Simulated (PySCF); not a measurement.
# GaF: changing the method

Starting from one script, swap the method and compare what comes out for GaF.

Method: each script names its method and basis; program: PySCF 2.14.0.

1 further run of the same task is left out (it didn't finish).

### 1 Where the work starts

GaF: 2 atoms, charge 0, spin multiplicity 1.

Bond lengths: Ga1–F2 2.093 Å.

### 2 The base run

input.py

```python
from pyscf import gto, scf

mol = gto.M(
    atom='Ga 0 0 0; F 0 0 2.093',
    basis='crenbl',
    ecp={'Ga': 'crenbl', 'F': 'crenbl'},
    charge=0,
    spin=0,
    symmetry=True,
    verbose=4,
)
mf = scf.RHF(mol)
mf.kernel()
mf.mulliken_pop()
mf.dip_moment()
print('orbital energies (hartree):', mf.mo_energy[..., max(0, mol.nelec[1]-3):mol.nelec[0]+3].round(4))
```

Command:

```
$ OMP_NUM_THREADS=1 python input.py
```

Standard output, shortened:

```text
[lines on the frontier levels of each cycle are left out]
PySCF version 2.14.0

[INPUT] verbose = 4
[INPUT] num. atoms = 2
[INPUT] num. electrons = 20
[INPUT] charge = 0
[INPUT] spin (= nelec alpha-beta = 2S) = 0
[INPUT] symmetry True subgroup None
[INPUT] Mole.unit = angstrom
[INPUT] Symbol           X                Y                Z      unit          X                Y                Z       unit  Magmom
[INPUT]  1 Ga     0.000000000000   0.000000000000   0.000000000000 AA    0.000000000000   0.000000000000   0.000000000000 Bohr   0.0
[INPUT]  2 F      0.000000000000   0.000000000000   2.093000000000 AA    0.000000000000   0.000000000000   3.955196778715 Bohr   0.0

nuclear repulsion = 23.0077048226087
point group symmetry = Coov
symmetry origin: [0.         0.         0.88991928]
symmetry axis x: [1. 0. 0.]
symmetry axis y: [0. 1. 0.]
symmetry axis z: [0. 0. 1.]
num. orbitals of irrep A1 = 18
num. orbitals of irrep E1x = 11
num. orbitals of irrep E1y = 11
num. orbitals of irrep E2x = 4
num. orbitals of irrep E2y = 4
number of shells = 18
number of NR pGTOs = 48
number of NR cGTOs = 48
basis = crenbl
ecp = {'Ga': 'crenbl', 'F': 'crenbl'}

******** <class 'pyscf.scf.hf_symm.SymAdaptedRHF'> ********
method = SymAdaptedRHF
initial guess = minao
damping factor = 0
level_shift factor = 0
DIIS = <class 'pyscf.scf.diis.CDIIS'>
diis_start_cycle = 1
diis_space = 8
diis_damp = 0
SCF conv_tol = 1e-09
SCF conv_tol_grad = None
SCF max_cycles = 50
direct_scf = True
direct_scf_tol = 1e-13
Freeze 0 electrons in irreps []
    20 free electrons in irreps A1 E1x E1y E2x E2y
Set gradient conv threshold to 3.16228e-05
Initial guess from minao.
init E= -93.0589144642961
cycle= 1 E= -101.387880102049  delta_E= -8.33  |g|= 0.751  |ddm|= 1.72
cycle= 2 E= -101.43016776319  delta_E= -0.0423  |g|= 0.573  |ddm|= 0.66
cycle= 3 E= -101.478449526249  delta_E= -0.0483  |g|= 0.0463  |ddm|= 0.255
cycle= 4 E= -101.479102852499  delta_E= -0.000653  |g|= 0.00941  |ddm|= 0.0475
cycle= 5 E= -101.479186655433  delta_E= -8.38e-05  |g|= 0.00338  |ddm|= 0.0197
cycle= 6 E= -101.479197477187  delta_E= -1.08e-05  |g|= 0.00139  |ddm|= 0.00699
cycle= 7 E= -101.479198441115  delta_E= -9.64e-07  |g|= 0.000351  |ddm|= 0.00214
cycle= 8 E= -101.479198512533  delta_E= -7.14e-08  |g|= 7.28e-05  |ddm|= 0.000668
cycle= 9 E= -101.479198514837  delta_E= -2.3e-09  |g|= 6.1e-06  |ddm|= 0.000121
cycle= 10 E= -101.479198514858  delta_E= -2.09e-11  |g|= 1.14e-06  |ddm|= 1.17e-05
Extra cycle  E= -101.479198514858  delta_E= -4.26e-13  |g|= 6.85e-07  |ddm|= 1.32e-06
converged SCF energy = -101.479198514858
 ** Mulliken pop  **
pop of  0 Ga 4s          -0.20289
pop of  0 Ga 5s           1.10251
pop of  0 Ga 6s           1.03193
pop of  0 Ga 4px         -0.00013
pop of  0 Ga 4py         -0.00013
pop of  0 Ga 4pz         -0.00238
pop of  0 Ga 5px          0.01551
pop of  0 Ga 5py          0.01551
pop of  0 Ga 5pz          0.20507
pop of  0 Ga 6px          0.02142
pop of  0 Ga 6py          0.02142
pop of  0 Ga 6pz          0.04142
pop of  0 Ga 3dxy         0.03519
pop of  0 Ga 3dyz         0.03527
pop of  0 Ga 3dz^2        0.03517
pop of  0 Ga 3dxz         0.03527
pop of  0 Ga 3dx2-y2      0.03519
pop of  0 Ga 4dxy         0.38601
pop of  0 Ga 4dyz         0.38679
pop of  0 Ga 4dz^2        0.38539
pop of  0 Ga 4dxz         0.38679
pop of  0 Ga 4dx2-y2      0.38601
pop of  0 Ga 5dxy         0.94887
pop of  0 Ga 5dyz         0.95034
pop of  0 Ga 5dz^2        0.94830
pop of  0 Ga 5dxz         0.95034
pop of  0 Ga 5dx2-y2      0.94887
pop of  0 Ga 6dxy         0.62993
pop of  0 Ga 6dyz         0.62728
pop of  0 Ga 6dz^2        0.62352
pop of  0 Ga 6dxz         0.62728
pop of  0 Ga 6dx2-y2      0.62993
pop of  1 F 2s           -0.05732
pop of  1 F 3s            0.97769
pop of  1 F 4s            0.50078
pop of  1 F 5s            0.57166
pop of  1 F 2px           0.03507
pop of  1 F 2py           0.03507
pop of  1 F 2pz           0.03177
pop of  1 F 3px           0.36187
pop of  1 F 3py           0.36187
pop of  1 F 3pz           0.32815
pop of  1 F 4px           0.85250
pop of  1 F 4py           0.85250
pop of  1 F 4pz           0.79425
pop of  1 F 5px           0.71408
pop of  1 F 5py           0.71408
pop of  1 F 5pz           0.68500
 ** Mulliken atomic charges  **
charge of    0Ga =      0.75902
charge of    1F =     -0.75902
Dipole moment(X, Y, Z, Debye):  0.00000,  0.00000, -4.90039
orbital energies (hartree): [-0.4956 -0.4956 -0.3915  0.0244  0.0244  0.0944]
```

It took 0.73 s on 1 thread of Arm Neoverse V1, shared host; peak memory 0.11 GiB.

In short: E(SCF) = -101.479199 Eh, 10 cycles, μ = 4.90 D.

The bond length is a typed value, not an optimised one.

### 3 0.5*hf+0.5*b88,lyp (RKS)

Run 1 changes functional: none (Hartree–Fock) → 0.5*hf+0.5*b88,lyp; SCF type: RHF → RKS.

Changes to input.py since step 2:

```diff
@@ -1,2 +1,2 @@
-from pyscf import gto, scf
+from pyscf import gto, dft
 
@@ -11,3 +11,3 @@
 )
-mf = scf.RHF(mol)
+mf = dft.RKS(mol, xc='0.5*hf+0.5*b88,lyp')
 mf.kernel()
```

Command:

```
$ OMP_NUM_THREADS=1 python input.py
```

Standard output:

```text
PySCF version 2.14.0

[INPUT] verbose = 4
[INPUT] num. atoms = 2
[INPUT] num. electrons = 20
[INPUT] charge = 0
[INPUT] spin (= nelec alpha-beta = 2S) = 0
[INPUT] symmetry True subgroup None
[INPUT] Mole.unit = angstrom
[INPUT] Symbol           X                Y                Z      unit          X                Y                Z       unit  Magmom
[INPUT]  1 Ga     0.000000000000   0.000000000000   0.000000000000 AA    0.000000000000   0.000000000000   0.000000000000 Bohr   0.0
[INPUT]  2 F      0.000000000000   0.000000000000   2.093000000000 AA    0.000000000000   0.000000000000   3.955196778715 Bohr   0.0

nuclear repulsion = 23.0077048226087
point group symmetry = Coov
symmetry origin: [0.         0.         0.88991928]
symmetry axis x: [1. 0. 0.]
symmetry axis y: [0. 1. 0.]
symmetry axis z: [0. 0. 1.]
num. orbitals of irrep A1 = 18
num. orbitals of irrep E1x = 11
num. orbitals of irrep E1y = 11
num. orbitals of irrep E2x = 4
num. orbitals of irrep E2y = 4
number of shells = 18
number of NR pGTOs = 48
number of NR cGTOs = 48
basis = crenbl
ecp = {'Ga': 'crenbl', 'F': 'crenbl'}

******** <class 'pyscf.dft.rks_symm.SymAdaptedRKS'> ********
method = SymAdaptedRKS
initial guess = minao
damping factor = 0
level_shift factor = 0
DIIS = <class 'pyscf.scf.diis.CDIIS'>
diis_start_cycle = 1
diis_space = 8
diis_damp = 0
SCF conv_tol = 1e-09
SCF conv_tol_grad = None
SCF max_cycles = 50
direct_scf = True
direct_scf_tol = 1e-13
XC library pyscf.dft.libxc version 7.0.0
    S. Lehtola, C. Steigemann, M. J.T. Oliveira, and M. A.L. Marques.,  SoftwareX 7, 1–5 (2018)
XC functionals = 0.5*hf+0.5*b88,lyp
    A. D. Becke.,  Phys. Rev. A 38, 3098 (1988)
    C. Lee, W. Yang, and R. G. Parr.,  Phys. Rev. B 37, 785 (1988)
    B. Miehlich, A. Savin, H. Stoll, and H. Preuss.,  Chem. Phys. Lett. 157, 200 (1989)
radial grids:
    Treutler-Ahlrichs [JCP 102, 346 (1995); DOI:10.1063/1.469408] (M4) radial grids

becke partition: Becke, JCP 88, 2547 (1988); DOI:10.1063/1.454033
pruning grids: <function nwchem_prune>
grids dens level: 3
symmetrized grids: True
atomic radii adjust function: <function treutler_atomic_radii_adjust>
small_rho_cutoff = 0
Freeze 0 electrons in irreps []
    20 free electrons in irreps A1 E1x E1y E2x E2y
Set gradient conv threshold to 3.16228e-05
Initial guess from minao.
tot grids = 35168
init E= -95.0640190329057
HOMO (A1) = -0.357256416512029  LUMO (E1y) = -0.0686305772480904  gap/eV = 7.85391
cycle= 1 E= -103.17261603073  delta_E= -8.11  |g|= 0.806  |ddm|= 1.57
HOMO (E1y) = -0.143945643926987  LUMO (E1y) = -0.0290255917910587  gap/eV = 3.12713
cycle= 2 E= -102.441973253923  delta_E= 0.731  |g|= 2.12  |ddm|= 1.38
HOMO (A1) = -0.331523967705704  LUMO (E1y) = -0.0387281426703495  gap/eV = 7.96738
cycle= 3 E= -103.292993161385  delta_E= -0.851  |g|= 0.108  |ddm|= 1.04
HOMO (A1) = -0.330232254213057  LUMO (E1y) = -0.0405265878802481  gap/eV = 7.88329
cycle= 4 E= -103.294335118303  delta_E= -0.00134  |g|= 0.068  |ddm|= 0.101
HOMO (A1) = -0.330557081822931  LUMO (E1y) = -0.0390034578146901  gap/eV = 7.93358
cycle= 5 E= -103.294754998938  delta_E= -0.00042  |g|= 0.0121  |ddm|= 0.02
HOMO (A1) = -0.330548402388033  LUMO (E1y) = -0.0380923590970945  gap/eV = 7.95813
cycle= 6 E= -103.294796121469  delta_E= -4.11e-05  |g|= 0.0015  |ddm|= 0.011
HOMO (A1) = -0.330472077018082  LUMO (E1y) = -0.0381968242761984  gap/eV = 7.95321
cycle= 7 E= -103.294797559606  delta_E= -1.44e-06  |g|= 0.000494  |ddm|= 0.00217
HOMO (A1) = -0.330367059487737  LUMO (E1y) = -0.0381987557768765  gap/eV = 7.95030
cycle= 8 E= -103.294797783241  delta_E= -2.24e-07  |g|= 8.01e-05  |ddm|= 0.00105
HOMO (A1) = -0.330343012910041  LUMO (E1y) = -0.0381928109997763  gap/eV = 7.94981
cycle= 9 E= -103.294797787016  delta_E= -3.78e-09  |g|= 1.04e-05  |ddm|= 0.000155
HOMO (A1) = -0.330343114130011  LUMO (E1y) = -0.0381927137362752  gap/eV = 7.94982
cycle= 10 E= -103.294797787044  delta_E= -2.83e-11  |g|= 1.39e-06  |ddm|= 1.19e-05
HOMO (A1) = -0.330342960597971  LUMO (E1y) = -0.0381926143257756  gap/eV = 7.94982
Extra cycle  E= -103.294797787045  delta_E= -3.69e-13  |g|= 1.11e-06  |ddm|= 1.32e-06
converged SCF energy = -103.294797787045
 ** Mulliken pop  **
pop of  0 Ga 4s          -0.21319
pop of  0 Ga 5s           1.17965
pop of  0 Ga 6s           0.98736
pop of  0 Ga 4px         -0.00025
pop of  0 Ga 4py         -0.00025
pop of  0 Ga 4pz         -0.00258
pop of  0 Ga 5px          0.02544
pop of  0 Ga 5py          0.02544
pop of  0 Ga 5pz          0.21665
pop of  0 Ga 6px          0.03462
pop of  0 Ga 6py          0.03462
pop of  0 Ga 6pz          0.03853
pop of  0 Ga 3dxy         0.03575
pop of  0 Ga 3dyz         0.03583
pop of  0 Ga 3dz^2        0.03572
pop of  0 Ga 3dxz         0.03583
pop of  0 Ga 3dx2-y2      0.03575
pop of  0 Ga 4dxy         0.39495
pop of  0 Ga 4dyz         0.39569
pop of  0 Ga 4dz^2        0.39426
pop of  0 Ga 4dxz         0.39569
pop of  0 Ga 4dx2-y2      0.39495
pop of  0 Ga 5dxy         0.95305
pop of  0 Ga 5dyz         0.95437
pop of  0 Ga 5dz^2        0.95231
pop of  0 Ga 5dxz         0.95437
pop of  0 Ga 5dx2-y2      0.95305
pop of  0 Ga 6dxy         0.61625
pop of  0 Ga 6dyz         0.61380
pop of  0 Ga 6dz^2        0.61021
pop of  0 Ga 6dxz         0.61380
pop of  0 Ga 6dx2-y2      0.61625
pop of  1 F 2s           -0.05755
pop of  1 F 3s            0.99306
pop of  1 F 4s            0.46576
pop of  1 F 5s            0.59080
pop of  1 F 2px           0.03571
pop of  1 F 2py           0.03571
pop of  1 F 2pz           0.03256
pop of  1 F 3px           0.37051
pop of  1 F 3py           0.37051
pop of  1 F 3pz           0.33813
pop of  1 F 4px           0.83188
pop of  1 F 4py           0.83188
pop of  1 F 4pz           0.78045
pop of  1 F 5px           0.70239
pop of  1 F 5py           0.70239
pop of  1 F 5pz           0.65786
 ** Mulliken atomic charges  **
charge of    0Ga =      0.68207
charge of    1F =     -0.68207
Dipole moment(X, Y, Z, Debye):  0.00000,  0.00000, -4.66280
orbital energies (hartree): [-0.3766 -0.3766 -0.3303 -0.0382 -0.0382  0.0278]
```

It took 1.5 s on 1 thread of Arm Neoverse V1, shared host; peak memory 0.18 GiB.

This run: E(SCF) = -103.294798 Eh, 10 cycles, μ = 4.66 D.

### 4 CISD

Run 2 changes step after the SCF: analyze → cisd.

Changes to input.py since step 2:

```diff
@@ -1,2 +1,2 @@
-from pyscf import gto, scf
+from pyscf import gto, scf, ci
 
@@ -13,3 +13,3 @@
 mf.kernel()
-mf.mulliken_pop()
+ci.CISD(mf).kernel()
 mf.dip_moment()
```

Command:

```
$ OMP_NUM_THREADS=1 python input.py
```

Standard output:

```text
PySCF version 2.14.0

[INPUT] verbose = 4
[INPUT] num. atoms = 2
[INPUT] num. electrons = 20
[INPUT] charge = 0
[INPUT] spin (= nelec alpha-beta = 2S) = 0
[INPUT] symmetry True subgroup None
[INPUT] Mole.unit = angstrom
[INPUT] Symbol           X                Y                Z      unit          X                Y                Z       unit  Magmom
[INPUT]  1 Ga     0.000000000000   0.000000000000   0.000000000000 AA    0.000000000000   0.000000000000   0.000000000000 Bohr   0.0
[INPUT]  2 F      0.000000000000   0.000000000000   2.093000000000 AA    0.000000000000   0.000000000000   3.955196778715 Bohr   0.0

nuclear repulsion = 23.0077048226087
point group symmetry = Coov
symmetry origin: [0.         0.         0.88991928]
symmetry axis x: [1. 0. 0.]
symmetry axis y: [0. 1. 0.]
symmetry axis z: [0. 0. 1.]
num. orbitals of irrep A1 = 18
num. orbitals of irrep E1x = 11
num. orbitals of irrep E1y = 11
num. orbitals of irrep E2x = 4
num. orbitals of irrep E2y = 4
number of shells = 18
number of NR pGTOs = 48
number of NR cGTOs = 48
basis = crenbl
ecp = {'Ga': 'crenbl', 'F': 'crenbl'}

******** <class 'pyscf.scf.hf_symm.SymAdaptedRHF'> ********
method = SymAdaptedRHF
initial guess = minao
damping factor = 0
level_shift factor = 0
DIIS = <class 'pyscf.scf.diis.CDIIS'>
diis_start_cycle = 1
diis_space = 8
diis_damp = 0
SCF conv_tol = 1e-09
SCF conv_tol_grad = None
SCF max_cycles = 50
direct_scf = True
direct_scf_tol = 1e-13
Freeze 0 electrons in irreps []
    20 free electrons in irreps A1 E1x E1y E2x E2y
Set gradient conv threshold to 3.16228e-05
Initial guess from minao.
init E= -93.0589144642961
HOMO (A1) = -0.364661253918145  LUMO (E1y) = -0.0111684876283169  gap/eV = 9.61903
cycle= 1 E= -101.387880102049  delta_E= -8.33  |g|= 0.751  |ddm|= 1.72
HOMO (E1y) = -0.29735819753916  LUMO (E1y) = 0.0153382045057033  gap/eV = 8.50890
cycle= 2 E= -101.43016776319  delta_E= -0.0423  |g|= 0.573  |ddm|= 0.66
HOMO (A1) = -0.39635654895859  LUMO (E1y) = 0.020656960293477  gap/eV = 11.34752
cycle= 3 E= -101.478449526249  delta_E= -0.0483  |g|= 0.0463  |ddm|= 0.255
HOMO (A1) = -0.393364385274519  LUMO (E1y) = 0.0237151572544918  gap/eV = 11.34931
cycle= 4 E= -101.479102852499  delta_E= -0.000653  |g|= 0.00941  |ddm|= 0.0475
HOMO (A1) = -0.392209303373446  LUMO (E1y) = 0.024378334798723  gap/eV = 11.33593
cycle= 5 E= -101.479186655433  delta_E= -8.38e-05  |g|= 0.00338  |ddm|= 0.0197
HOMO (A1) = -0.391769552027343  LUMO (E1y) = 0.0244193577207841  gap/eV = 11.32508
cycle= 6 E= -101.479197477187  delta_E= -1.08e-05  |g|= 0.00139  |ddm|= 0.00699
HOMO (A1) = -0.391597369141579  LUMO (E1y) = 0.0244112199396112  gap/eV = 11.32017
cycle= 7 E= -101.479198441115  delta_E= -9.64e-07  |g|= 0.000351  |ddm|= 0.00214
HOMO (A1) = -0.391561207281893  LUMO (E1y) = 0.0244041749293002  gap/eV = 11.31899
cycle= 8 E= -101.479198512533  delta_E= -7.14e-08  |g|= 7.28e-05  |ddm|= 0.000668
HOMO (A1) = -0.391546394453498  LUMO (E1y) = 0.0244127443378359  gap/eV = 11.31882
cycle= 9 E= -101.479198514837  delta_E= -2.3e-09  |g|= 6.1e-06  |ddm|= 0.000121
HOMO (A1) = -0.391546245758416  LUMO (E1y) = 0.0244124045652734  gap/eV = 11.31881
cycle= 10 E= -101.479198514858  delta_E= -2.09e-11  |g|= 1.14e-06  |ddm|= 1.17e-05
HOMO (A1) = -0.391546305973484  LUMO (E1y) = 0.0244123425013973  gap/eV = 11.31881
Extra cycle  E= -101.479198514858  delta_E= -4.26e-13  |g|= 6.85e-07  |ddm|= 1.32e-06
converged SCF energy = -101.479198514858

******** <class 'pyscf.ci.cisd.RCISD'> ********
CISD nocc = 10, nmo = 48
max_cycle = 50
direct = 0
conv_tol = 1e-09
max_cycle = 50
max_space = 12
lindep = 0
nroots = 1
Init t2, MP2 energy = -0.470602057980423
RCISD converged
E(RCISD) = -101.8981639875537  E_corr = -0.4189654726951885
Dipole moment(X, Y, Z, Debye):  0.00000,  0.00000, -4.90039
orbital energies (hartree): [-0.4956 -0.4956 -0.3915  0.0244  0.0244  0.0944]
```

It took 1.7 s on 1 thread of Arm Neoverse V1, shared host.

This run: E(SCF) = -101.479199 Eh (no change), 10 cycles, E(CISD) − E(SCF) = -0.41897 Eh, μ = 4.90 D (of the SCF density).

### 5 CCSD(T)

Run 3 changes step after the SCF: analyze → ccsd(t).

Changes to input.py since step 2:

```diff
@@ -1,2 +1,2 @@
-from pyscf import gto, scf
+from pyscf import gto, scf, cc
 
@@ -13,3 +13,5 @@
 mf.kernel()
-mf.mulliken_pop()
+mycc = cc.CCSD(mf)
+mycc.kernel()
+mycc.ccsd_t()
 mf.dip_moment()
```

Command:

```
$ OMP_NUM_THREADS=1 python input.py
```

Standard output:

```text
PySCF version 2.14.0

[INPUT] verbose = 4
[INPUT] num. atoms = 2
[INPUT] num. electrons = 20
[INPUT] charge = 0
[INPUT] spin (= nelec alpha-beta = 2S) = 0
[INPUT] symmetry True subgroup None
[INPUT] Mole.unit = angstrom
[INPUT] Symbol           X                Y                Z      unit          X                Y                Z       unit  Magmom
[INPUT]  1 Ga     0.000000000000   0.000000000000   0.000000000000 AA    0.000000000000   0.000000000000   0.000000000000 Bohr   0.0
[INPUT]  2 F      0.000000000000   0.000000000000   2.093000000000 AA    0.000000000000   0.000000000000   3.955196778715 Bohr   0.0

nuclear repulsion = 23.0077048226087
point group symmetry = Coov
symmetry origin: [0.         0.         0.88991928]
symmetry axis x: [1. 0. 0.]
symmetry axis y: [0. 1. 0.]
symmetry axis z: [0. 0. 1.]
num. orbitals of irrep A1 = 18
num. orbitals of irrep E1x = 11
num. orbitals of irrep E1y = 11
num. orbitals of irrep E2x = 4
num. orbitals of irrep E2y = 4
number of shells = 18
number of NR pGTOs = 48
number of NR cGTOs = 48
basis = crenbl
ecp = {'Ga': 'crenbl', 'F': 'crenbl'}

******** <class 'pyscf.scf.hf_symm.SymAdaptedRHF'> ********
method = SymAdaptedRHF
initial guess = minao
damping factor = 0
level_shift factor = 0
DIIS = <class 'pyscf.scf.diis.CDIIS'>
diis_start_cycle = 1
diis_space = 8
diis_damp = 0
SCF conv_tol = 1e-09
SCF conv_tol_grad = None
SCF max_cycles = 50
direct_scf = True
direct_scf_tol = 1e-13
Freeze 0 electrons in irreps []
    20 free electrons in irreps A1 E1x E1y E2x E2y
Set gradient conv threshold to 3.16228e-05
Initial guess from minao.
init E= -93.0589144642961
HOMO (A1) = -0.364661253918145  LUMO (E1y) = -0.0111684876283169  gap/eV = 9.61903
cycle= 1 E= -101.387880102049  delta_E= -8.33  |g|= 0.751  |ddm|= 1.72
HOMO (E1y) = -0.29735819753916  LUMO (E1y) = 0.0153382045057033  gap/eV = 8.50890
cycle= 2 E= -101.43016776319  delta_E= -0.0423  |g|= 0.573  |ddm|= 0.66
HOMO (A1) = -0.39635654895859  LUMO (E1y) = 0.020656960293477  gap/eV = 11.34752
cycle= 3 E= -101.478449526249  delta_E= -0.0483  |g|= 0.0463  |ddm|= 0.255
HOMO (A1) = -0.393364385274519  LUMO (E1y) = 0.0237151572544918  gap/eV = 11.34931
cycle= 4 E= -101.479102852499  delta_E= -0.000653  |g|= 0.00941  |ddm|= 0.0475
HOMO (A1) = -0.392209303373446  LUMO (E1y) = 0.024378334798723  gap/eV = 11.33593
cycle= 5 E= -101.479186655433  delta_E= -8.38e-05  |g|= 0.00338  |ddm|= 0.0197
HOMO (A1) = -0.391769552027343  LUMO (E1y) = 0.0244193577207841  gap/eV = 11.32508
cycle= 6 E= -101.479197477187  delta_E= -1.08e-05  |g|= 0.00139  |ddm|= 0.00699
HOMO (A1) = -0.391597369141579  LUMO (E1y) = 0.0244112199396112  gap/eV = 11.32017
cycle= 7 E= -101.479198441115  delta_E= -9.64e-07  |g|= 0.000351  |ddm|= 0.00214
HOMO (A1) = -0.391561207281893  LUMO (E1y) = 0.0244041749293002  gap/eV = 11.31899
cycle= 8 E= -101.479198512533  delta_E= -7.14e-08  |g|= 7.28e-05  |ddm|= 0.000668
HOMO (A1) = -0.391546394453498  LUMO (E1y) = 0.0244127443378359  gap/eV = 11.31882
cycle= 9 E= -101.479198514837  delta_E= -2.3e-09  |g|= 6.1e-06  |ddm|= 0.000121
HOMO (A1) = -0.391546245758416  LUMO (E1y) = 0.0244124045652734  gap/eV = 11.31881
cycle= 10 E= -101.479198514858  delta_E= -2.09e-11  |g|= 1.14e-06  |ddm|= 1.17e-05
HOMO (A1) = -0.391546305973484  LUMO (E1y) = 0.0244123425013973  gap/eV = 11.31881
Extra cycle  E= -101.479198514858  delta_E= -4.26e-13  |g|= 6.85e-07  |ddm|= 1.32e-06
converged SCF energy = -101.479198514858

******** <class 'pyscf.cc.ccsd.CCSD'> ********
CC2 = 0
CCSD nocc = 10, nmo = 48
max_cycle = 50
direct = 0
conv_tol = 1e-07
conv_tol_normt = 1e-05
diis_space = 6
diis_start_cycle = 0
diis_start_energy_diff = 1e+09
Init t2, MP2 energy = -101.949800572839  E_corr(MP2) -0.470602057980424
Init E_corr(CCSD) = -0.470602057980534
cycle = 1  E_corr(CCSD) = -0.43846348173388  dE = 0.0321385762  norm(t1,t2) = 0.0770488
cycle = 2  E_corr(CCSD) = -0.455122174013533  dE = -0.0166586923  norm(t1,t2) = 0.0327072
cycle = 3  E_corr(CCSD) = -0.453945389386286  dE = 0.00117678463  norm(t1,t2) = 0.026076
cycle = 4  E_corr(CCSD) = -0.455402461409741  dE = -0.00145707202  norm(t1,t2) = 0.00751692
cycle = 5  E_corr(CCSD) = -0.455836906159993  dE = -0.00043444475  norm(t1,t2) = 0.00224431
cycle = 6  E_corr(CCSD) = -0.45579540066351  dE = 4.15054965e-05  norm(t1,t2) = 0.00127449
cycle = 7  E_corr(CCSD) = -0.455697402908417  dE = 9.79977551e-05  norm(t1,t2) = 0.000319832
cycle = 8  E_corr(CCSD) = -0.455710652171137  dE = -1.32492627e-05  norm(t1,t2) = 0.000108119
cycle = 9  E_corr(CCSD) = -0.455715595165078  dE = -4.94299394e-06  norm(t1,t2) = 4.75758e-05
cycle = 10  E_corr(CCSD) = -0.455712031853104  dE = 3.56331197e-06  norm(t1,t2) = 1.71748e-05
cycle = 11  E_corr(CCSD) = -0.45571336664756  dE = -1.33479446e-06  norm(t1,t2) = 7.06191e-06
cycle = 12  E_corr(CCSD) = -0.455712884472424  dE = 4.82175136e-07  norm(t1,t2) = 1.97245e-06
cycle = 13  E_corr(CCSD) = -0.455712826522858  dE = 5.79495663e-08  norm(t1,t2) = 6.23693e-07
CCSD converged
E(CCSD) = -101.9349113413813  E_corr = -0.4557128265228576
CCSD(T) correction = -0.00949376702007249
Dipole moment(X, Y, Z, Debye):  0.00000,  0.00000, -4.90039
orbital energies (hartree): [-0.4956 -0.4956 -0.3915  0.0244  0.0244  0.0944]
```

Run time: 3.1 s. Hardware: 1 thread of Arm Neoverse V1, shared host.

This run: E(SCF) = -101.479199 Eh (no change), 10 cycles, E(CCSD) − E(SCF) = -0.45571 Eh, (T) = -0.00949 Eh, μ = 4.90 D (of the SCF density).

(Continued in part 2 of 2.)
